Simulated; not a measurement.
**WS2: a line through a two-coordinate scan**

One line of a two-coordinate grid on WS₂ (P-6m2, No. 187; 3 atoms in the cell): amplitude of mode 7 (359 cm⁻¹) is varied, at equal normal strain along x, y and z = 0.83 %.

Method: DFT PBEsol+D3(BJ), scalar-relativistic, plane waves, PAW.

16 further runs of the same task are left out: 16 set aside as unsound or not needed.

## (1) Starting point

The structure is hexagonal, space group P-6m2 (No. 187). Conventional cell: a = 3.124 Å, b = 3.124 Å, c = 16.938 Å, α = 90.00°, β = 90.00°, γ = 120.00°. Around W (site symmetry -6m2) lie 6 S at 2.39 Å. S (site symmetry 3m) has 3 W at 2.39 Å as nearest neighbours.

As a file:

```cif
data_structure
_symmetry_space_group_name_H-M 'P 1'
_symmetry_Int_Tables_number 1
_cell_length_a 3.1239
_cell_length_b 3.1239
_cell_length_c 16.9375
_cell_angle_alpha 90.000
_cell_angle_beta 90.000
_cell_angle_gamma 120.000
_cell_volume 143.15
loop_
_atom_site_label
_atom_site_type_symbol
_atom_site_fract_x
_atom_site_fract_y
_atom_site_fract_z
_atom_site_occupancy
W1 W 0.33333 0.66667 0.00000 1
S1 S 0.66667 0.33333 0.90715 1
S2 S 0.66667 0.33333 0.09285 1
```

It goes back to an entry of the Materials Project, which need not be the stable form.

This cell was relaxed beforehand with the same method: volume 47.72 Å³/atom, gap on the mesh 1.99 eV.

## (2) What is varied

The energy is mapped over a normal mode and a strain (zone-centre modes of the cell shown) (x along [1 0 0], y along [1 2 0], z along [0 0 1] of the conventional cell).

The axes are (1) amplitude of mode 7 (359 cm⁻¹), largest displacement in the unstrained cell: 7 values from −0.06 Å; (2) equal normal strain along x, y and z: 7 values from −2.50 %.

Nothing else is relaxed (the pattern is fixed in fractional coordinates). Energies count from the relaxed high-symmetry cell. Points are written as (first, second).

The modes come from a phonon run on the reference cell, made beforehand.

Displacement patterns for an amplitude of 1 (Å):

```csv
atom,x1,y1,z1
W1,0.000,-0.349,0.000
S2,0.000,1.000,0.000
S3,0.000,1.000,0.000
```

## (3) The run at (−0.06 Å, 0.83 %)

input.yaml

```yaml
crystal:
  lattice:
    - [3.1498667446, 0.0, 0.0]
    - [-1.5749333723, 2.7278646193, 0.0]
    - [0.0, 0.0, 17.0781172923]
  atoms:
    - { symbol: W, position: [0.3372009348, 0.6744018695, 0.0] }
    - { symbol: S, position: [0.6555777733, 0.3111555465, 0.9071511715] }
    - { symbol: S, position: [0.6555777733, 0.3111555465, 0.0928488285] }
basis:
  ecutwfc: 420
kpoints:
  mp_grid: { grid: [12, 12, 2] }
hamiltonian:
  xc: pbesol
  pseudopotentials: { kind: paw, paw: { folder: soft_1 } }
  dispersion: d3bj
scf:
  occupations: { method: gaussian, width: 0.05 }
output:
  forces: true
  stress: true
  eigenvalues: true
```

Command:

```console
$ dft run input.yaml --threads 1 --pin off --max-ram 2048MiB --backend cpu --events-out ev --progress --plain --runs-dir out
```

What it wrote, shortened:

```text
Warning: <dir> the record states the generating functional pbe (its physics header spells it `PBE`), which answers neither for hamiltonian.xc's functional nor for the pbesol family's — results may be inconsistent (PPs are generated against a specific XC)
[...]
Warning: RAYON_NUM_THREADS=1 ignored (pool sized by the plan → 1); use --threads N
[...]
Pseudopotentials: kind: paw
Pseudopotential: W, paw, valence charge 14, recommended cutoff 420 eV (normal), <dir>
Pseudopotential: S, paw, valence charge 6, recommended cutoff 420 eV (normal), <dir>
Functional definition: PBEsol
[...]
Crystal: 3 atoms, lattice volume = 146.742 Å³
Basis set: ecut = 420 eV, 2841 PW (Γ), exchange–correlation on 48×48×240 points (8 copies of the dense FFT grid, shifted against one another)
Bands: 17, of which v1, the nominal top of the filled ones, is band 13 counted from 1 (12 counted from 0)
Symmetry: 4 space group operations
Space group: Amm2 (ITA 38), of the structure as read, at distance tolerance 5.3e-5 Å
k-points: 86 of 288 (time reversal used)
[...]
SCF iter   1: F=—  HF=-12031.176328 eV  |F-HF|=—  |Δ(HF+E_count)|=         —  Δρ=2.74e-2  dr2=1.29e0  ethr=3.10e-3  ⟨swp⟩=10.9  Hψ=11937  notcnv=0
[...]
SCF iter   8: F=-12030.736360 eV  HF=-12030.736360 eV  |F-HF|=7.32e-9  |Δ(HF+E_count)|=   1.65e-7  Δρ=2.67e-6  dr2=1.21e-8  ethr=3.85e-10  ⟨swp⟩=6.1  Hψ=9511  notcnv=0
[...]
SCF converged after 8 iterations
Free energy (F): -12030.736360 eV
[...]
E sigma→0 (E₀):  -12030.736360 eV
Fermi energy:    1.262982 eV
[...]
--- Forces (eV/Å), atoms counted from 1 ---
  atom   1  W      0.00000000    -1.73612459     0.00000000
  atom   2  S     -0.00000000     0.86806748     0.36712611
  atom   3  S      0.00000000     0.86806748    -0.36712611
[...]
--- Stress (GPa, compression-positive) ---
       -1.923380       0.000000       0.000000
        0.000000      -0.790753       0.000000
        0.000000       0.000000      -1.286965
  P = ⅓ Tr σ = -1.3337 GPa (-13.337 kbar)
--- Band table (eV; the first three rows and the last of 86) ---
  k-point 0: bands = ["-73.5707", "-37.8500", "-37.6548", "-37.6379", "-14.4896", "-12.8658", "-6.1297", "-2.5045", "-2.3260", "-1.9456", "-1.4871", "-0.7833", "0.1236", "2.8484", "3.1611", "3.5937", "3.7196"]
[...]
```

Wall time 6.6 s (1 thread of AMD EPYC 9R45 (Zen 5), shared host); peak memory 0.54 GiB.

Energy on the map's scale: 88 meV.

## (4) Grid point (−0.02 Å, 0.83 %)

Edit input.yaml of step 3 so:

```diff
@@ -6,5 +6,5 @@
   atoms:
-    - { symbol: W, position: [0.3372009348, 0.6744018695, 0.0] }
-    - { symbol: S, position: [0.6555777733, 0.3111555465, 0.9071511715] }
-    - { symbol: S, position: [0.6555777733, 0.3111555465, 0.0928488285] }
+    - { symbol: W, position: [0.3346225338, 0.6692450676, 0.0] }
+    - { symbol: S, position: [0.6629703689, 0.3259407377, 0.9071511715] }
+    - { symbol: S, position: [0.6629703689, 0.3259407377, 0.0928488285] }
 basis:
```

Command:

```console
$ dft run input.yaml --threads 1 --pin off --max-ram 2048MiB --backend cpu --events-out ev --progress --plain --runs-dir out
```

What it wrote, shortened:

```text
[...]
SCF converged after 8 iterations
Free energy (F): -12030.799144 eV
[...]
E sigma→0 (E₀):  -12030.799144 eV
Fermi energy:    1.288418 eV
[...]
--- Forces (eV/Å), atoms counted from 1 ---
  atom   1  W      0.00000000    -0.57426132     0.00000000
  atom   2  S     -0.00000000     0.28713012     0.44506951
  atom   3  S      0.00000000     0.28713012    -0.44506951
[...]
--- Stress (GPa, compression-positive) ---
       -1.647663       0.000000       0.000000
        0.000000      -1.268745       0.000000
        0.000000       0.000000      -1.556845
  P = ⅓ Tr σ = -1.4911 GPa (-14.911 kbar)
--- Band table (eV; the first three rows and the last of 86) ---
  k-point 0: bands = ["-73.5741", "-37.8474", "-37.6520", "-37.6461", "-14.4892", "-12.8662", "-6.1291", "-2.4534", "-2.3932", "-1.9058", "-1.2922", "-1.0432", "0.1306", "3.1437", "3.3426", "3.4363", "3.4773"]
[...]
```

It took 6 s on 1 thread of AMD EPYC 9R45 (Zen 5), shared host; peak memory 0.53 GiB.

Energy on the map's scale: 25 meV.

## (5) Grid point (0.00 Å, 0.83 %)

input.yaml

```yaml
crystal:
  lattice:
    - [3.1498667446, 0.0, 0.0]
    - [-1.5749333723, 2.7278646193, 0.0]
    - [0.0, 0.0, 17.0781172923]
  atoms:
    - { symbol: W, position: [0.3333333333, 0.6666666667, 0.0] }
    - { symbol: S, position: [0.6666666667, 0.3333333333, 0.9071511715] }
    - { symbol: S, position: [0.6666666667, 0.3333333333, 0.0928488285] }
basis:
  ecutwfc: 420
kpoints:
  mp_grid: { grid: [12, 12, 2] }
hamiltonian:
  xc: pbesol
  pseudopotentials: { kind: paw, paw: { folder: soft_1 } }
  dispersion: d3bj
scf:
  occupations: { method: gaussian, width: 0.05 }
output:
  forces: true
  stress: true
  eigenvalues: true
  write_density: true
  write_potential: true
  elf: true
  volumetric_format: npy
```

Command:

```console
$ dft run input.yaml --threads 1 --pin off --max-ram 2048MiB --backend cpu --events-out ev --progress --plain --runs-dir out
```

What it wrote:

```text
Warning: <dir> the record states the generating functional pbe (its physics header spells it `PBE`), which answers neither for hamiltonian.xc's functional nor for the pbesol family's — results may be inconsistent (PPs are generated against a specific XC)
Warning: <dir> the record states the generating functional pbe (its physics header spells it `PBE`), which answers neither for hamiltonian.xc's functional nor for the pbesol family's — results may be inconsistent (PPs are generated against a specific XC)
Warning: RAYON_NUM_THREADS=1 ignored (pool sized by the plan → 1); use --threads N
Engine: dft, x86_64-unknown-linux-gnu
[... 4 set-up lines as earlier in the session ...]
  exchange = pbesol_x
  correlation = pbesol_c
Crystal: 3 atoms, lattice volume = 146.742 Å³
Basis set: ecut = 420 eV, 2841 PW (Γ), exchange–correlation on 48×48×240 points (8 copies of the dense FFT grid, shifted against one another)
Bands: 17, of which v1, the nominal top of the filled ones, is band 13 counted from 1 (12 counted from 0)
Symmetry: 12 space group operations
Space group: P-6m2 (ITA 187), of the structure as read, at distance tolerance 5.3e-5 Å
k-points: 38 of 288 (time reversal used)
Non-local potential: W, projectors of the file, l = 0: 3, l = 1: 2, l = 2: 2, l = 3: 1
Non-local potential: S, projectors of the file, l = 0: 2, l = 1: 2, l = 2: 1
PAW form: soft (Blöchl's): semilocal exchange-correlation on the pseudo side does not see the compensation charge
PAW frozen core: W, regenerated for the run's functional, and the local potential with it (the file was generated under x = pbe(κ = 0.804, μ = 0.2195149727645171), c = pbe(β = 0.06672455060314922))
PAW frozen core: S, regenerated for the run's functional, and the local potential with it (the file was generated under x = pbe(κ = 0.804, μ = 0.2195149727645171), c = pbe(β = 0.06672455060314922))
PAW one-centre angular grid: W, 590 points (default); XC on 64 Gauss nodes
PAW one-centre angular grid: S, 110 points (default); XC on 64 Gauss nodes
Initial density: superposition of atomic densities (neutral atoms: chi_scale 0, normalization atom)
Initial wavefunctions: pseudopotential atomic-orbital guess
Functional: x = pbesol(κ = 0.804, μ = 0.12345679012345678), c = pbesol(β = 0.046)
SCF iter   1: F=—  HF=-12031.243354 eV  |F-HF|=—  |Δ(HF+E_count)|=         —  Δρ=2.72e-2  dr2=1.28e0  ethr=3.10e-3  ⟨swp⟩=11.1  Hψ=5290  notcnv=0
preconditioner: auto → none  [insulator: Δε(μ)=1.959 eV  Ē_g=9.042 eV  σ=0.050 eV  W_gap=1.00  n_scr=10 (ndim 8)  ℏωp=13.0 eV  f_vac=0.599  D(μ)=0.00/eV (n_scr^D=0)  ε∞_Penn≈3.1]
SCF iter   2: F=—  HF=-12030.832364 eV  |F-HF|=—  |Δ(HF+E_count)|=   4.11e-1  Δρ=1.06e-2  dr2=9.10e-2  ethr=3.10e-3  ⟨swp⟩=3.9  Hψ=1845  notcnv=0
SCF iter   3: F=—  HF=-12030.812871 eV  |F-HF|=—  |Δ(HF+E_count)|=   1.95e-2  Δρ=5.03e-3  dr2=3.17e-2  ethr=3.50e-4  ⟨swp⟩=2.3  Hψ=1127  notcnv=0
SCF iter   4: F=—  HF=-12030.832557 eV  |F-HF|=—  |Δ(HF+E_count)|=   1.97e-2  Δρ=5.25e-3  dr2=1.64e-1  ethr=1.22e-4  ⟨swp⟩=4.4  Hψ=1665  notcnv=0  recentre
SCF iter   5: F=—  HF=-12030.806940 eV  |F-HF|=—  |Δ(HF+E_count)|=   2.56e-2  Δρ=4.89e-4  dr2=1.55e-4  ethr=1.22e-4  ⟨swp⟩=3.2  Hψ=1408  notcnv=0
SCF iter   6: F=—  HF=-12030.806982 eV  |F-HF|=—  |Δ(HF+E_count)|=   4.18e-5  Δρ=1.06e-4  dr2=3.27e-5  ethr=5.97e-7  ⟨swp⟩=3.1  Hψ=1436  notcnv=0
SCF iter   7: F=—  HF=-12030.806940 eV  |F-HF|=—  |Δ(HF+E_count)|=   4.19e-5  Δρ=3.40e-5  dr2=1.09e-6  ethr=1.26e-7  ⟨swp⟩=2.2  Hψ=867  notcnv=0
SCF iter   8: F=-12030.806940 eV  HF=-12030.806940 eV  |F-HF|=2.96e-8  |Δ(HF+E_count)|=   8.41e-8  Δρ=3.39e-6  dr2=3.59e-8  ethr=3.85e-10  ⟨swp⟩=11.2  Hψ=6413  notcnv=0
SCF 1 converged in 8 iterations: F = -12030.806940 eV  dr2 = 3.59e-8
WARN: The output density's exchange-correlation potential varies sharply where the density is thin. Do not read a vacuum level from v_tot or v_xc, or from such a field of the output density. On a cell that repeats whose density bears no net charge and no dipole along the vacuum's axis use v_es (v_loc + v_h of the components); under efield.dipole_correction with no amplitude use v_es + v_field, which holds any external_charges[].barrier, or the levels of the report's work_function block, which leave it out; under a non-zero efield.amplitude the vacuum is tilted and has no level; on a cell that repeats and bears such a dipole with no correction it is tilted too, and efield.dipole_correction with no amplitude gives each side of its ramp a level where efield: is served; in a cell that repeats whose density bears a net charge (total_charge, or a fill off its count) it is curved and has none; of a slab under crystal.periodic whose density bears no net charge use v_es, which has a level on each side, short of where the two are joined; of another it falls or rises all the way out and has none; of a slab beside external_charges read slab_vacuum_level instead, which it has where they leave it neutral. The grid or the basis barely resolves most such structure, and the values can differ between equally converged runs; as a rule a tighter scf.convergence.dr2_threshold does not remove it. Where the density itself ripples (under the LDA too) a higher basis.ecutwfc lessens it. The files hold the spikes' plane waves up to the density's cutoff. Files: v_tot_of_output_density and the like, and their columns of v_z.tsv (output.write_potential); v_xc_of_output_density and the like, and their columns of v_comp_z.tsv (output.write_potential_components). Measured: with its Gaussian average of σ = 0.25 Å subtracted twice, the exchange-correlation potential is over 0.1 eV at 6 of the grid points where the equally averaged density (valence and model cores) is under 1e-3 e/Å³, and 0.123 eV at the most among them, at an averaged density of 1.1e-8 e/Å³. See output.write_potential in the manual, Limitations
SCF converged after 8 iterations
Free energy (F): -12030.806940 eV
Harris-Foulkes:  -12030.806940 eV  (|F-HF|=2.96e-8)
Internal energy: -12030.806940 eV  (E = F + TS)
E sigma→0 (E₀):  -12030.806940 eV
Fermi energy:    1.305182 eV
--- Per-component energies (eV) ---
  E_band       = -465.085670
  E_kinetic    = 633.512359
  E_local      = -12641.490578  (includes V_loc(G=0)·N_el)
  E_nonlocal   = 46.759635
  E_hartree    = 6038.116208
  E_xc         = -442.218299
  E_vxc        = -396.674162  (∫ρ·V_xc dr)
  E_paw        = -9635.595630  (= ΣΔE_a)
  E_vpaw       = -183.410719  (= ΣTr[D̂ρ^β])
  E_aug_tail   = 0.000156  (compensation charges beyond the density's cutoff)
  E_ewald      = 3970.508821
  E_disp       = -0.745369  (pairwise vdW)
  E_core_change = 0.345757  (= ΣΔE_core)
  E_smearing   = -0.000000  (= −TS)
  E_closure    = 0.000000  (closes the sum)
  Σ components = -12030.806940   (vs F -12030.806940, Δ=0.00e0)
--- Forces (eV/Å), atoms counted from 1 ---
  atom   1  W      0.00000000     0.00000000     0.00000000
  atom   2  S     -0.00000000    -0.00000000     0.45460352
  atom   3  S     -0.00000000     0.00000000    -0.45460352
  max |Σ_I F_I| component: 1.11e-16 eV/Å
--- Stress (GPa, compression-positive) ---
       -1.470577       0.000000       0.000000
        0.000000      -1.470577       0.000000
        0.000000       0.000000      -1.589854
  P = ⅓ Tr σ = -1.5103 GPa (-15.103 kbar)
--- Band table (eV; the first three rows and the last of 38) ---
  k-point 0: bands = ["-73.5745", "-37.8471", "-37.6494", "-37.6494", "-14.4892", "-12.8663", "-6.1290", "-2.4244", "-2.4244", "-1.9027", "-1.1708", "-1.1708", "0.1314", "3.2906", "3.2906", "3.4147", "3.4147"]
  k-point 1: bands = ["-73.5745", "-37.8471", "-37.6494", "-37.6494", "-14.4892", "-12.8663", "-6.1290", "-2.4244", "-2.4244", "-1.9027", "-1.1708", "-1.1708", "0.1314", "3.2906", "3.2906", "3.4147", "3.4147"]
  k-point 2: bands = ["-73.5732", "-37.8425", "-37.6750", "-37.6553", "-14.3696", "-12.8203", "-5.9850", "-2.7354", "-2.3068", "-2.2497", "-1.3593", "-1.0383", "0.0884", "3.1022", "3.1777", "3.3081", "3.5076"]
  k-point 37: bands = ["-73.5526", "-37.9264", "-37.8911", "-37.7691", "-11.9011", "-11.8563", "-5.5193", "-5.0988", "-4.2247", "-3.5416", "-2.9843", "-2.1146", "0.3327", "2.3034", "3.5366", "4.3939", "5.9893"]
```

It took 4 s on 1 thread of AMD EPYC 9R45 (Zen 5), shared host; peak memory 0.45 GiB.

Density in a lattice plane of the grid's cell (edges 3.15 and 17.08 Å, at 0.333 of the third edge), which holds S.

Values in e/Å³, 12 rows by 6 columns:
```
0.46 0.19 0.48 1.12 0.39 1.07
0.05 0.02 0.05 0.14 0.20 0.14
0.00 0.00 0.00 0.00 0.00 0.00
0.00 0.00 0.00 0.00 0.00 0.00
0.00 0.00 0.00 0.00 0.00 0.00
0.00 0.00 0.00 0.00 0.00 0.00
0.00 0.00 0.00 0.00 0.00 0.00
0.00 0.00 0.00 0.00 0.00 0.00
0.00 0.00 0.00 0.00 0.00 0.00
0.05 0.02 0.05 0.14 0.20 0.14
0.46 0.19 0.48 1.12 0.39 1.07
0.54 1.02 0.60 0.28 0.24 0.28
```
Columns run along the first of these edges and rows up along the second, over one cell in 6 and 12 even steps from the bottom left corner. Atoms in the plane (fractional): S at (0.67, 0.91), S at (0.67, 0.09).

ELF in the same plane.

Ten even steps from ' ' (0.00) to '@' (0.95):
```
==..==%%**%%
##..##**  **
++  ++@@@@@@
      ++**++
            
            
            
            
            
            
            
            
            
            
            
      ++**++
++  ++@@@@@@
##..##**  **
==..==%%**%%
::==::......
```
Columns run along the first of these edges and rows up along the second, over one cell in 6 and 20 even steps from the bottom left corner. Atoms in the plane (fractional): S at (0.67, 0.91), S at (0.67, 0.09).

Both are smooth fields of the valence electrons: close to the nuclei they are not physical.

Maxima of ELF outside the ion cores: 0.95 beside S, off the lines to its neighbours, 1.0 Å from S; 0.86 on the S–W line, 0.8 Å from S; 0.55 between the atoms, 1.8 Å from W.

Energy on the map's scale: 18 meV.

## (6) Point (0.02 Å, 0.83 %)

input.yaml

```yaml
crystal:
  lattice:
    - [3.1498667446, 0.0, 0.0]
    - [-1.5749333723, 2.7278646193, 0.0]
    - [0.0, 0.0, 17.0781172923]
  atoms:
    - { symbol: W, position: [0.3320441329, 0.6640882657, 0.0] }
    - { symbol: S, position: [0.6703629645, 0.3407259289, 0.9071511715] }
    - { symbol: S, position: [0.6703629645, 0.3407259289, 0.0928488285] }
basis:
  ecutwfc: 420
kpoints:
  mp_grid: { grid: [12, 12, 2] }
hamiltonian:
  xc: pbesol
  pseudopotentials: { kind: paw, paw: { folder: soft_1 } }
  dispersion: d3bj
scf:
  occupations: { method: gaussian, width: 0.05 }
output:
  forces: true
  stress: true
  eigenvalues: true
```

Command:

```console
$ dft run input.yaml --threads 1 --pin off --max-ram 2048MiB --backend cpu --events-out ev --progress --plain --runs-dir out
```

What it wrote, shortened:

```text
[...]
SCF converged after 8 iterations
Free energy (F): -12030.799207 eV
[...]
E sigma→0 (E₀):  -12030.799207 eV
Fermi energy:    1.296645 eV
[...]
--- Forces (eV/Å), atoms counted from 1 ---
  atom   1  W      0.00000000     0.56728108     0.00000000
  atom   2  S     -0.00000000    -0.28364085     0.44528180
  atom   3  S      0.00000000    -0.28364085    -0.44528180
[...]
--- Stress (GPa, compression-positive) ---
       -1.266552       0.000000       0.000000
        0.000000      -1.650636       0.000000
        0.000000       0.000000      -1.557577
  P = ⅓ Tr σ = -1.4916 GPa (-14.916 kbar)
--- Band table (eV; the first three rows and the last of 86) ---
  k-point 0: bands = ["-73.5742", "-37.8474", "-37.6522", "-37.6460", "-14.4893", "-12.8662", "-6.1291", "-2.4534", "-2.3932", "-1.9048", "-1.2967", "-1.0399", "0.1306", "3.1434", "3.3491", "3.4368", "3.4696"]
[...]
```

Wall time 6.7 s (1 thread of AMD EPYC 9R45 (Zen 5), shared host); peak memory 0.53 GiB.

On the map this point reads 25 meV.

## (7) The run at (0.04 Å, 0.83 %)

Edit input.yaml of step 6 so:

```diff
@@ -6,5 +6,5 @@
   atoms:
-    - { symbol: W, position: [0.3320441329, 0.6640882657, 0.0] }
-    - { symbol: S, position: [0.6703629645, 0.3407259289, 0.9071511715] }
-    - { symbol: S, position: [0.6703629645, 0.3407259289, 0.0928488285] }
+    - { symbol: W, position: [0.3307549324, 0.6615098648, 0.0] }
+    - { symbol: S, position: [0.6740592623, 0.3481185245, 0.9071511715] }
+    - { symbol: S, position: [0.6740592623, 0.3481185245, 0.0928488285] }
 basis:
```

Command:

```console
$ dft run input.yaml --threads 1 --pin off --max-ram 2048MiB --backend cpu --events-out ev --progress --plain --runs-dir out
```

What it wrote, shortened:

```text
[...]
SCF converged after 8 iterations
Free energy (F): -12030.776162 eV
[...]
E sigma→0 (E₀):  -12030.776162 eV
Fermi energy:    1.289102 eV
[...]
--- Forces (eV/Å), atoms counted from 1 ---
  atom   1  W      0.00000000     1.12556857     0.00000000
  atom   2  S     -0.00000000    -0.56278065     0.41778708
  atom   3  S      0.00000000    -0.56278065    -0.41778708
[...]
--- Stress (GPa, compression-positive) ---
       -1.035894       0.000000       0.000000
        0.000000      -1.811333       0.000000
        0.000000       0.000000      -1.462387
  P = ⅓ Tr σ = -1.4365 GPa (-14.365 kbar)
--- Band table (eV; the first three rows and the last of 86) ---
  k-point 0: bands = ["-73.5734", "-37.8485", "-37.6550", "-37.6422", "-14.4898", "-12.8662", "-6.1297", "-2.4798", "-2.3598", "-1.9097", "-1.4209", "-0.9021", "0.1282", "2.9955", "3.2806", "3.5044", "3.5821"]
[...]
```

It took 7.3 s on 1 thread of AMD EPYC 9R45 (Zen 5), shared host; peak memory 0.53 GiB.

That is 48 meV from the zero.

(Continued in part 2 of 2.)
